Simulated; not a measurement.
**C2H4BNS: one molecule under many settings**

How do the results and run time of C2H4BNS respond when the settings are drawn wide?

Computed with an electronic-structure code, Gaussian basis. Level: the settings change from run to run.

**1. The geometry**

The geometry comes from an earlier relaxation with PBE0-D4 in a triple-zeta def2 set; it is a stationary point, not always the lowest conformer.

9 atoms, charge 0, spin multiplicity 1.

Atoms are counted from 1 here; the program's logs count them from 0.

Bond lengths: B1–C2 1.565 Å, B1–S5 1.758 Å, B1–H6 1.188 Å, C2–N3 1.279 Å, C2–H7 1.090 Å, N3–C4 1.418 Å, C4–S5 1.836 Å, C4–H8 1.094 Å, C4–H9 1.094 Å. Angles: C2–B1–S5 106.6°, C2–B1–H6 129.3°, S5–B1–H6 124.1°, B1–C2–N3 116.8°, B1–C2–H7 126.2°, N3–C2–H7 117.0°, C2–N3–C4 114.0°, N3–C4–S5 111.5°, N3–C4–H8 110.1°, N3–C4–H9 110.1°, S5–C4–H8 108.7°, S5–C4–H9 108.7°, H8–C4–H9 107.6°, B1–S5–C4 91.0°.

**2. wPBEh/def2-SVP**

The input, in.yaml:

```yaml
crystal:
  periodic: [false, false, false]
  atoms:
    - {symbol: B, position_ang: [-0.231527, 1.209622, -0.640461]}
    - {symbol: C, position_ang: [1.045348, 0.334226, -0.407995]}
    - {symbol: N, position_ang: [0.887021, -0.755559, 0.242289]}
    - {symbol: C, position_ang: [-0.449724, -0.993274, 0.652955]}
    - {symbol: S, position_ang: [-1.570030, 0.358931, 0.117917]}
    - {symbol: H, position_ang: [-0.338529, 2.248552, -1.207183]}
    - {symbol: H, position_ang: [2.055032, 0.564972, -0.747307]}
    - {symbol: H, position_ang: [-0.810618, -1.935409, 0.230295]}
    - {symbol: H, position_ang: [-0.498474, -1.078460, 1.742391]}
basis:
  gaussian: {orbitals: def2-SVP}
hamiltonian: {xc: {name: wPBEh}}
output: {forces: true}
```

Launch:

```console
dft run in.yaml --threads 2 --pin off --events-out ev --progress --plain --max-ram 4352MiB
```

The program printed, cut to the lines that bear on the results:

```text
Functional definition: wPBEh
  name "wPBEh"
  cite "Heyd, Scuseria & Ernzerhof, J. Chem. Phys. 118, 8207 (2003) doi:10.1063/1.1564060"
  cite "Krukau, Vydrov, Izmaylov & Scuseria, J. Chem. Phys. 125, 224106 (2006) doi:10.1063/1.2404663"
  cite "Heyd & Scuseria, J. Chem. Phys. 120, 7274 (2004) doi:10.1063/1.1668634"
  cite "Ernzerhof & Perdew, J. Chem. Phys. 109, 3313 (1998) doi:10.1063/1.476928"
  cite "Perdew, Burke & Ernzerhof, Phys. Rev. Lett. 77, 3865 (1996) doi:10.1103/PhysRevLett.77.3865"
  parent pbe
[...]
945 factors; integrals over basis functions are off by at most 1.5e-3 eV
80 factors; integrals over basis functions are off by at most 3.5e-7 eV
[...]
mean field -15126.29424459 eV, -555.8810605183 hartree, gradient 5.9e-5 eV, S^2 0.000000; 0 other end points of the search recorded, 0 dependent functions left out
[...]
reference -15126.29427688 eV, -555.8810617050 hartree; 22, 22 occupied and 72, 72 virtual orbitals, 945 factors
Total energy: -15126.29427688 eV, -555.8810617050 hartree
Atom 0 at    -0.231527     1.209622    -0.640461 Å, force     0.041507    -0.098096     0.046749 eV/Å
Atom 1 at     1.045348     0.334226    -0.407995 Å, force    -0.027710     0.050906    -0.023334 eV/Å
Atom 2 at     0.887021    -0.755559     0.242289 Å, force    -0.106155    -0.279199     0.179937 eV/Å
Atom 3 at    -0.449724    -0.993274     0.652955 Å, force     0.356808     0.160659    -0.164415 eV/Å
Atom 4 at    -1.570030     0.358931     0.117917 Å, force    -0.371689     0.106144     0.016627 eV/Å
Atom 5 at    -0.338529     2.248552    -1.207183 Å, force    -0.044080     0.285159    -0.152398 eV/Å
Atom 6 at     2.055032     0.564972    -0.747307 Å, force     0.302535     0.107966    -0.123384 eV/Å
Atom 7 at    -0.810618    -1.935409     0.230295 Å, force    -0.117142    -0.280757    -0.091125 eV/Å
Atom 8 at    -0.498474    -1.078460     1.742391 Å, force    -0.034073    -0.052783     0.311342 eV/Å
Dipole moment:    -0.043999    -0.070960     0.049293 e Å
```

It took 0.9 s on 2 threads of AMD EPYC 9B45, shared host; peak memory 0.43 GiB.

Largest force 0.424 eV/Å, dipole 0.47 D.

**3. B97/ANO-RCC-VTZP**

This run has multiplicity 3, coordinates scaled by 1.12.

The input, in.yaml:

```yaml
crystal:
  periodic: [false, false, false]
  atoms:
    - {symbol: B, position_ang: [-0.259310, 1.354776, -0.717317]}
    - {symbol: C, position_ang: [1.170790, 0.374333, -0.456954]}
    - {symbol: N, position_ang: [0.993463, -0.846226, 0.271364]}
    - {symbol: C, position_ang: [-0.503691, -1.112467, 0.731310]}
    - {symbol: S, position_ang: [-1.758434, 0.402002, 0.132067]}
    - {symbol: H, position_ang: [-0.379153, 2.518378, -1.352045]}
    - {symbol: H, position_ang: [2.301636, 0.632768, -0.836984]}
    - {symbol: H, position_ang: [-0.907892, -2.167658, 0.257930]}
    - {symbol: H, position_ang: [-0.558291, -1.207875, 1.951478]}
basis:
  gaussian: {orbitals: ANO-RCC-VTZP}
magnetization: {spin_polarized: true, initial_magnetization: 2}
hamiltonian: {xc: {name: B97}}
output: {forces: true}
```

Launched as before.

The program printed, cut to the lines that bear on the results:

```text
Functional definition: B97
  name "B97"
  cite "Becke, J. Chem. Phys. 107, 8554 (1997) doi:10.1063/1.475007"
[...]
      + integral(e_c_pw_opposite_spin*poly(b97_u_opposite, cos0, cos1, cos2))
1493 factors; their error is unknown
[...]
mean field -15166.27153439 eV, -557.3501988209 hartree, gradient 4.4e-8 eV, S^2 2.010565; 5 other end points of the search recorded, 0 dependent functions left out
[...]
reference -15166.27157465 eV, -557.3502003003 hartree; 23, 21 occupied and 187, 189 virtual orbitals, 1493 factors
Total energy: -15166.27157465 eV, -557.3502003003 hartree
Relativity: scalar
Atom 0 at    -0.259310     1.354776    -0.717317 Å, force     1.414052    -1.391277     0.499501 eV/Å
Atom 1 at     1.170790     0.374333    -0.456954 Å, force     0.571180    -0.467450     0.142676 eV/Å
Atom 2 at     0.993463    -0.846226     0.271364 Å, force    -4.089576     4.478117    -1.683520 eV/Å
Atom 3 at    -0.503691    -1.112467     0.731310 Å, force     0.199563    -2.033683     1.104812 eV/Å
Atom 4 at    -1.758434     0.402002     0.132067 Å, force     3.299197    -0.827764    -0.211825 eV/Å
Atom 5 at    -0.379153     2.518378    -1.352045 Å, force     0.417972    -2.301193     1.218003 eV/Å
Atom 6 at     2.301636     0.632768    -0.836984 Å, force    -3.019535    -0.642816     0.985217 eV/Å
Atom 7 at    -0.907892    -2.167658     0.257930 Å, force     1.033316     2.774159     1.056945 eV/Å
Atom 8 at    -0.558291    -1.207875     1.951478 Å, force     0.173831     0.411907    -3.111809 eV/Å
Dipole moment:     0.122206    -0.230662     0.104939 e Å
```

Run time: 54 s. Hardware: 2 threads of AMD EPYC 9B45, shared host; peak memory 1.2 GiB.

Largest force 6.294 eV/Å, dipole 1.35 D, ⟨S²⟩ 2.011.

**4. wB97X/cc-pVTZ**

Options: unrestricted orbitals, atoms shaken by 0.08 Å, finite nuclei, a point charge of 1.00 e beside it.

The input, in.yaml:

```yaml
crystal:
  periodic: [false, false, false]
  atoms:
    - {symbol: B, position_ang: [-0.121565, 1.138242, -0.587752]}
    - {symbol: C, position_ang: [1.046047, 0.449370, -0.397715]}
    - {symbol: N, position_ang: [0.942360, -0.653608, 0.231860]}
    - {symbol: C, position_ang: [-0.406482, -1.007828, 0.765820]}
    - {symbol: S, position_ang: [-1.475649, 0.301612, 0.321929]}
    - {symbol: H, position_ang: [-0.154943, 2.235937, -1.065314]}
    - {symbol: H, position_ang: [2.043344, 0.577794, -0.830507]}
    - {symbol: H, position_ang: [-0.650341, -1.991579, 0.270917]}
    - {symbol: H, position_ang: [-0.441740, -1.068067, 1.703114]}
basis:
  gaussian: {orbitals: cc-pVTZ, nuclear_model: gaussian, point_charges: [{charge: 1.00, position_ang: [6.988, 0.893, -0.635]}]}
magnetization: {spin_polarized: true, initial_magnetization: 0}
hamiltonian: {xc: {name: wB97X}}
output: {forces: true}
```

Launched as before.

The program printed, cut to the lines that bear on the results:

```text
Functional definition: wB97X
  name "wB97X"
  cite "Chai & Head-Gordon, J. Chem. Phys. 128, 084106 (2008) doi:10.1063/1.2834918"
  cite "Becke, J. Chem. Phys. 107, 8554 (1997) doi:10.1063/1.475007"
[...]
  # The coefficients of nought are those of the uniform gas.
[...]
      + exact_x_lr(omega)
[...]
      + integral(e_c_pw_opposite_spin*poly(b97_u_opposite, 1, cos1, cos2, cos3, cos4))
1230 factors; their error is unknown
272 factors; integrals over basis functions are off by at most 7.6e-6 eV
[...]
mean field -15139.95820524 eV, -556.3832018103 hartree, gradient 7.6e-5 eV, S^2 0.000000; 0 other end points of the search recorded, 0 dependent functions left out
[...]
reference -15139.95817563 eV, -556.3832007221 hartree; 22, 22 occupied and 188, 188 virtual orbitals, 1230 factors
Total energy: -15139.95817563 eV, -556.3832007221 hartree
Atom 0 at    -0.121565     1.138242    -0.587752 Å, force    -6.631993     4.571235    -0.116638 eV/Å
Atom 1 at     1.046047     0.449370    -0.397715 Å, force     5.442486    -4.650583     0.481003 eV/Å
Atom 2 at     0.942360    -0.653608     0.231860 Å, force     0.196421    -2.069127     1.768768 eV/Å
Atom 3 at    -0.406482    -1.007828     0.765820 Å, force     2.034490     0.131658    -9.115780 eV/Å
Atom 4 at    -1.475649     0.301612     0.321929 Å, force    -0.631356     1.744567    -1.481168 eV/Å
Atom 5 at    -0.154943     2.235937    -1.065314 Å, force    -0.575982    -0.247356    -0.114384 eV/Å
Atom 6 at     2.043344     0.577794    -0.830507 Å, force    -0.216966     0.460956     0.116592 eV/Å
Atom 7 at    -0.650341    -1.991579     0.270917 Å, force     0.041746     1.015673     0.606276 eV/Å
Atom 8 at    -0.441740    -1.068067     1.703114 Å, force     0.351678    -0.943835     7.844888 eV/Å
Dipole moment:    -0.157960    -0.138541     0.051071 e Å
```

Wall time 8 s (2 threads of AMD EPYC 9B45, shared host); peak memory 0.83 GiB.

Largest force 9.341 eV/Å, dipole 1.04 D, ⟨S²⟩ 0.000.

**5. PBEsol/pcseg-2**

Options: atoms shaken by 0.15 Å, high accuracy.

The input, in.yaml:

```yaml
crystal:
  periodic: [false, false, false]
  atoms:
    - {symbol: B, position_ang: [-0.206974, 1.400011, -0.814389]}
    - {symbol: C, position_ang: [1.271984, 0.629184, -0.292829]}
    - {symbol: N, position_ang: [1.019548, -0.785278, 0.134289]}
    - {symbol: C, position_ang: [-0.582651, -1.218849, 0.751229]}
    - {symbol: S, position_ang: [-1.341632, 0.313834, 0.167523]}
    - {symbol: H, position_ang: [-0.061738, 2.195597, -1.160834]}
    - {symbol: H, position_ang: [1.675995, 0.491464, -0.607821]}
    - {symbol: H, position_ang: [-1.039355, -1.856988, 0.137820]}
    - {symbol: H, position_ang: [-0.738706, -1.122120, 1.871212]}
basis:
  gaussian: {orbitals: pcseg-2}
hamiltonian: {xc: {name: PBEsol}}
accuracy: high
```

The command is unchanged.

The program printed:

```text
Functional definition: PBEsol
  name "PBEsol"
  cite "Perdew et al., Phys. Rev. Lett. 100, 136406 (2008) doi:10.1103/PhysRevLett.100.136406"
  cite "Perdew, Burke & Ernzerhof, Phys. Rev. Lett. 77, 3865 (1996) doi:10.1103/PhysRevLett.77.3865"
  parent pbesol
  exchange = pbesol_x
  correlation = pbesol_c
3784 factors; integrals over basis functions are off by at most 4.6e-9 eV
mean field evaluation 1: about -15045.0141 eV, gradient 1.0e2 eV
mean field evaluation 2: about -14882.8832 eV, gradient 2.0e2 eV
mean field evaluation 4: about -15059.6596 eV, gradient 6.2e1 eV
mean field evaluation 8: about -15069.9183 eV, gradient 1.8e0 eV
mean field evaluation 16: about -15069.9134 eV, gradient 4.5e-3 eV
mean field evaluation 32: about -15069.9134 eV, gradient 4.1e-8 eV
mean field -15069.91343404 eV, -553.8091039467 hartree, gradient 5.4e-8 eV, S^2 0.000000; 0 other end points of the search recorded, 0 dependent functions left out
reference -15069.91343834 eV, -553.8091041046 hartree; 22, 22 occupied and 188, 188 virtual orbitals, 3784 factors
Total energy: -15069.91343834 eV, -553.8091041046 hartree
```

Wall time 6 s (2 threads of AMD EPYC 9B45, shared host); peak memory 1.1 GiB.

**6. HSE06/6-31++G****

Options: charge +1, multiplicity 2, atoms shaken by 0.15 Å, D3(BJ) with three-body dispersion, the search for lower states set to light.

The input, in.yaml:

```yaml
crystal:
  periodic: [false, false, false]
  atoms:
    - {symbol: B, position_ang: [-0.366668, 1.176812, -0.814112]}
    - {symbol: C, position_ang: [1.061178, 0.310789, -0.338983]}
    - {symbol: N, position_ang: [1.167773, -0.673092, 0.114713]}
    - {symbol: C, position_ang: [-0.604055, -0.780389, 0.633934]}
    - {symbol: S, position_ang: [-1.619926, 0.391115, 0.330986]}
    - {symbol: H, position_ang: [-0.472080, 2.467836, -1.342167]}
    - {symbol: H, position_ang: [1.888055, 0.582858, -0.593552]}
    - {symbol: H, position_ang: [-0.947964, -1.977188, 0.334978]}
    - {symbol: H, position_ang: [-0.363046, -0.921765, 1.664955]}
basis:
  gaussian: {orbitals: "6-31++G**"}
total_charge: 1
magnetization: {spin_polarized: true, initial_magnetization: 1}
hamiltonian: {xc: {name: HSE06}, dispersion: d3bjatm}
scf: {lower_state_search: light}
output: {forces: true}
```

Same command.

The program printed:

```text
Functional definition: HSE06
  name "HSE06"
  cite "Heyd, Scuseria & Ernzerhof, J. Chem. Phys. 118, 8207 (2003) doi:10.1063/1.1564060"
  cite "Krukau, Vydrov, Izmaylov & Scuseria, J. Chem. Phys. 125, 224106 (2006) doi:10.1063/1.2404663"
  cite "Heyd & Scuseria, J. Chem. Phys. 120, 7274 (2004) doi:10.1063/1.1668634"
  cite "Ernzerhof & Perdew, J. Chem. Phys. 109, 3313 (1998) doi:10.1063/1.476928"
  cite "Perdew, Burke & Ernzerhof, Phys. Rev. Lett. 77, 3865 (1996) doi:10.1103/PhysRevLett.77.3865"
  parent pbe
  parameter a = 0.25
  parameter omega = 0.11/bohr
  # The whole range is PBE's own exchange, as in plane waves. The composition of these papers is wPBEh.
  exchange = pbe_x - a*pbe_x_sr(omega) + a*exact_x_sr(omega)
  correlation = pbe_c
1104 factors; integrals over basis functions are off by at most 7.9e-4 eV
136 factors; integrals over basis functions are off by at most 7.9e-7 eV
mean field evaluation 1: about -15089.2471 eV, gradient 7.1e1 eV
mean field evaluation 2: about -14834.0787 eV, gradient 1.7e2 eV
mean field evaluation 4: about -15105.9364 eV, gradient 4.3e1 eV
mean field evaluation 8: about -15115.3560 eV, gradient 1.5e0 eV
mean field evaluation 16: about -15115.6715 eV, gradient 6.1e-3 eV
mean field evaluation 32: about -15115.6715 eV, gradient 2.3e-5 eV
mean field -15115.67152512 eV, -555.4906827780 hartree, gradient 2.3e-5 eV, S^2 0.760348; 3 other end points of the search recorded, 0 dependent functions left out
the calculation of the forces begins
reference -15115.67160829 eV, -555.4906858346 hartree; 22, 21 occupied and 101, 102 virtual orbitals, 1104 factors
Total energy: -15115.82012720 eV, -555.4961438036 hartree
Atom 0 at    -0.366668     1.176812    -0.814112 Å, force    -0.666635     2.111602     1.358787 eV/Å
Atom 1 at     1.061178     0.310789    -0.338983 Å, force    -9.492551    13.531334    -6.592156 eV/Å
Atom 2 at     1.167773    -0.673092     0.114713 Å, force    -2.473360   -16.395774     8.506996 eV/Å
Atom 3 at    -0.604055    -0.780389     0.633934 Å, force     1.965600   -10.363229     2.135800 eV/Å
Atom 4 at    -1.619926     0.391115     0.330986 Å, force    -2.129187     5.427277    -3.507329 eV/Å
Atom 5 at    -0.472080     2.467836    -1.342167 Å, force     0.431902    -3.122919     0.921732 eV/Å
Atom 6 at     1.888055     0.582858    -0.593552 Å, force    10.536531     5.154739    -3.905779 eV/Å
Atom 7 at    -0.947964    -1.977188     0.334978 Å, force     1.237887     3.429878     0.083143 eV/Å
Atom 8 at    -0.363046    -0.921765     1.664955 Å, force     0.589813     0.227092     0.998806 eV/Å
Dipole moment:     0.229088     0.097876    -0.149720 e Å
```

It took 3.6 s on 2 threads of AMD EPYC 9B45, shared host; peak memory 0.43 GiB.

Largest force 18.636 eV/Å, ⟨S²⟩ 0.760.

(Continued in part 2 of 2.)
